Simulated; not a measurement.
# AlCu3: symmetry broken, then relaxed

Aim: for AlCu3, disturb the structure and relax it again.

Program: an electronic-structure code. Level of theory: DFT PBEsol, scalar-relativistic, plane waves, PAW. These are calculated values, not measurements.

1 further run of the same task is left out (set aside as unsound or not needed). Runs told in other sessions of the task aren't counted.

### 1 Starting point

Symmetry: Pm-3m, No. 221, cubic system. The conventional cell has a = 3.632 Å, b = 3.632 Å, c = 3.632 Å, α = 90.00°, β = 90.00°, γ = 90.00°. Al (site symmetry m-3m) is surrounded by 12 Cu at 2.57 Å. Cu (site symmetry 4/mmm) has 4 Al at 2.57 Å and 8 Cu at 2.57 Å in its first shell of neighbours.

Structure file:

```xyz
4
Lattice="3.6319 0.0000 0.0000 0.0000 3.6319 0.0000 0.0000 0.0000 3.6319" Properties=species:S:1:pos:R:3 pbc="T T T"
Al    0.0000    0.0000    0.0000
Cu    1.8159    1.8159    0.0000
Cu    1.8159    0.0000    1.8159
Cu    0.0000    1.8159    1.8159
```

It goes back to an entry of the Materials Project, which need not be the stable form.

It is the result of an earlier relaxation at this level (volume 11.98 Å³/atom; gap on the mesh: none (metal)).

### 2 The reference: the undisturbed cell on the scan's mesh

input.yaml

```yaml
crystal:
  lattice:
    - [3.6318704092, 0.0, 0.0]
    - [0.0, 3.6318704092, 0.0]
    - [0.0, 0.0, 3.6318704092]
  atoms:
    - { symbol: Al, position: [0.0, 0.0, 0.0] }
    - { symbol: Cu, position: [0.5, 0.5, 0.0] }
    - { symbol: Cu, position: [0.5, 0.0, 0.5] }
    - { symbol: Cu, position: [0.0, 0.5, 0.5] }
basis:
  ecutwfc: 420
kpoints:
  mp_grid: { grid: [10, 10, 10] }
hamiltonian:
  xc: pbesol
scf:
  occupations: { method: gaussian, width: 0.15 }
output:
  forces: true
  stress: true
  eigenvalues: true
  write_density: true
  write_potential: true
  elf: true
  volumetric_format: npy
```

Launch:

```console
dft run input.yaml --threads 2 --pin off --max-ram 5120MiB --backend cpu --events-out ev --progress --plain --runs-dir out
```

What it wrote (excerpt; [...] marks lines left out):

```text
Warning: RAYON_NUM_THREADS=2 ignored (pool sized by the plan → 2); use --threads N
[...]
Pseudopotentials: kind: paw
Pseudopotential: Al, paw, valence charge 3, recommended cutoff 420 eV (normal), Al.paw
Pseudopotential: Cu, paw, valence charge 19, recommended cutoff 420 eV (normal), Cu.paw
Functional definition: PBEsol
[...]
Crystal: 4 atoms, lattice volume = 47.906 Å³
Basis set: ecut = 420 eV, 925 PW (Γ), exchange–correlation on 50×50×50 points (8 copies of the dense FFT grid, shifted against one another)
Bands: 36, of which v1, the nominal top of the filled ones, is band 30 counted from 1 (29 counted from 0)
Symmetry: 48 space group operations
Space group: Pm-3m (ITA 221), of the structure as read, at distance tolerance 3.6e-5 Å
k-points: 56 of 1000
[...]
SCF iter   1: F=—  HF=-20291.646698 eV  |F-HF|=—  |Δ(HF+E_count)|=         —  Δρ=1.33e-2  dr2=4.14e-2  ethr=1.77e-3  ⟨swp⟩=5.4  Hψ=7168  notcnv=0  defer=5
[...]
SCF iter   7: F=-20291.636272 eV  HF=-20291.636272 eV  |F-HF|=8.06e-9  |Δ(HF+E_count)|=   2.99e-7  Δρ=3.65e-6  dr2=8.06e-9  ethr=1.67e-10  ⟨swp⟩=10.6  Hψ=13975  notcnv=0
[...]
SCF converged after 7 iterations
Free energy (F): -20291.636272 eV
[...]
E sigma→0 (E₀):  -20291.628976 eV
Entropy (-TS):   -0.014593 eV (-3.648 meV/atom)
Fermi energy:    15.409784 eV
[...]
--- Forces (eV/Å), atoms counted from 1 ---
  atom   1  Al    -0.00000000     0.00000000    -0.00000000
  atom   2  Cu     0.00000000    -0.00000000     0.00000000
  atom   3  Cu    -0.00000000    -0.00000000    -0.00000000
  atom   4  Cu     0.00000000     0.00000000     0.00000000
[...]
--- Stress (GPa, compression-positive) ---
        0.099020       0.000000       0.000000
       -0.000000       0.099020       0.000000
        0.000000       0.000000       0.099020
  P = ⅓ Tr σ = 0.0990 GPa (0.990 kbar)
--- Band table (eV; the first three rows and the last of 56) ---
[...]
```

It took 2.2 s on 2 threads of Intel Xeon 6975P-C (Granite Rapids), shared host; peak memory 0.42 GiB.

Density in a lattice plane of the grid's cell (edges 3.63 and 3.63 Å, at 0.000 of the third edge), which holds Al and Cu.

Ten even steps from ' ' (0.06 e/Å³) to '@' (58.38 e/Å³):
```
                                                
                                                
                                                
                                                
                                                
                                                
                      ......                    
                    ..------..                  
                  ..--**##**--..                
                  ..==%%@@%%==..                
                  ..--**##**--..                
                    ..------..                  
                      ......                    
                                                
                                                
                                                
                                                
                                                
                                                
                                                
```
Columns run along the first of these edges and rows up along the second, over one cell in 24 and 20 even steps from the bottom left corner. Atoms in the plane (fractional): Al at (0.00, 0.00), Cu at (0.50, 0.50).

ELF in the same plane.

Ten even steps from '0' (0.02) to '9' (0.90):
```
100013454433333445431000
000024554433333445542000
001245554322222345554210
223455543221112234555432
445555432211111223455554
455544322112221122344555
444432221223332212223444
333322112245654221122333
333221122468986422112233
333221122479997422112233
333221122468986422112233
333322112245654221122333
444432221223332212223444
455544322112221122344555
445555432211111223455554
223455543221112234555432
001245554322222345554210
000024554433333445542000
100013454433333445431000
110002444433333444420001
```
Columns run along the first of these edges and rows up along the second, over one cell in 24 and 20 even steps from the bottom left corner. Atoms in the plane (fractional): Al at (0.00, 0.00), Cu at (0.50, 0.50).

Both are smooth fields of the valence electrons: close to the nuclei they are not physical.

The highest ELF values outside the cores: 0.54 beside Al, off the lines to its neighbours, 1.0 Å from Al.

The reference gives a free energy of -20291.6363 eV, pressure 0.10 GPa, largest force 0.000 eV/Å and gap on the mesh none (metal).

### 3 Breaking the symmetry

Cell sheared at random, sigma 0.1, atoms nudged by 0.01 Å. Displacements in the unstrained cell, with the mean shift removed:

```
atom  ux (Å)  uy (Å)  uz (Å)
 Al1  -0.008  -0.005   0.006
 Cu2   0.008  -0.007  -0.015
 Cu3  -0.006   0.010   0.010
 Cu4   0.006   0.002  -0.001
```

Strain (xx, yy, zz, yz, xz, xy; engineering shear): (-0.1415, 0.1677, -0.0262, 0.0382, 0.0647, -0.0243).

### 4 Single point of the disturbed structure

input.yaml

```yaml
crystal:
  lattice:
    - [3.1180258987, -0.0442089855, 0.1174445055]
    - [-0.0442089855, 4.2408537828, 0.069436229]
    - [0.1174445055, 0.069436229, 3.5367315461]
  atoms:
    - { symbol: Al, position: [-0.0021043419, -0.0013604888, 0.0015532562] }
    - { symbol: Cu, position: [0.502184791, 0.4981078014, -0.0040033345] }
    - { symbol: Cu, position: [0.4984022544, 0.0027099298, 0.5026853318] }
    - { symbol: Cu, position: [0.0015172965, 0.5005427576, 0.4997647464] }
basis:
  ecutwfc: 420
kpoints:
  mp_grid: { grid: [10, 10, 10] }
hamiltonian:
  xc: pbesol
scf:
  occupations: { method: gaussian, width: 0.15 }
output:
  forces: true
  stress: true
  eigenvalues: true
```

Launch:

```console
dft run input.yaml --threads 2 --pin off --max-ram 5120MiB --backend cpu --events-out ev --progress --plain --runs-dir out
```

What it wrote (excerpt; [...] marks lines left out):

```text
Warning: RAYON_NUM_THREADS=2 ignored (pool sized by the plan → 2); use --threads N
[...]
[... 4 set-up lines as earlier in the session ...]
[...]
Crystal: 4 atoms, lattice volume = 46.685 Å³
Basis set: ecut = 420 eV, 911 PW (Γ), exchange–correlation on 48×60×48 points (8 copies of the dense FFT grid, shifted against one another)
Bands: 36, of which v1, the nominal top of the filled ones, is band 30 counted from 1 (29 counted from 0)
Symmetry: 1 space group operations
Space group: P1 (ITA 1), of the structure as read, at distance tolerance 3.6e-5 Å
k-points: 504 of 1000 (time reversal used)
[...]
SCF iter   1: F=—  HF=-20290.882525 eV  |F-HF|=—  |Δ(HF+E_count)|=         —  Δρ=1.21e-2  dr2=3.30e-2  ethr=1.77e-3  ⟨swp⟩=5.2  Hψ=63347  notcnv=0  defer=18
[...]
SCF iter   8: F=-20290.873713 eV  HF=-20290.873713 eV  |F-HF|=2.29e-8  |Δ(HF+E_count)|=   3.13e-8  Δρ=7.46e-6  dr2=2.05e-8  ethr=1.67e-10  ⟨swp⟩=7.2  Hψ=77659  notcnv=0
[...]
SCF converged after 8 iterations
Free energy (F): -20290.873713 eV
[...]
E sigma→0 (E₀):  -20290.867744 eV
Entropy (-TS):   -0.011937 eV (-2.984 meV/atom)
Fermi energy:    15.958854 eV
[...]
--- Forces (eV/Å), atoms counted from 1 ---
  atom   1  Al     0.02004983    -0.02000899     0.03012933
  atom   2  Cu    -0.09635917     0.00342798     0.16763554
  atom   3  Cu     0.02152961    -0.01135985    -0.05492455
  atom   4  Cu     0.05478057     0.02794225    -0.14284167
[...]
--- Stress (GPa, compression-positive) ---
       16.547170       1.233786     -15.196859
        1.233786     -12.511774      -0.229950
      -15.196860      -0.229950      25.120945
  P = ⅓ Tr σ = 9.7188 GPa (97.188 kbar)
--- Band table (eV; the first three rows and the last of 504) ---
[...]
```

It took 17 s on 2 threads of Intel Xeon 6975P-C (Granite Rapids), shared host; peak memory 0.87 GiB.

(Continued in part 2 of 2.)
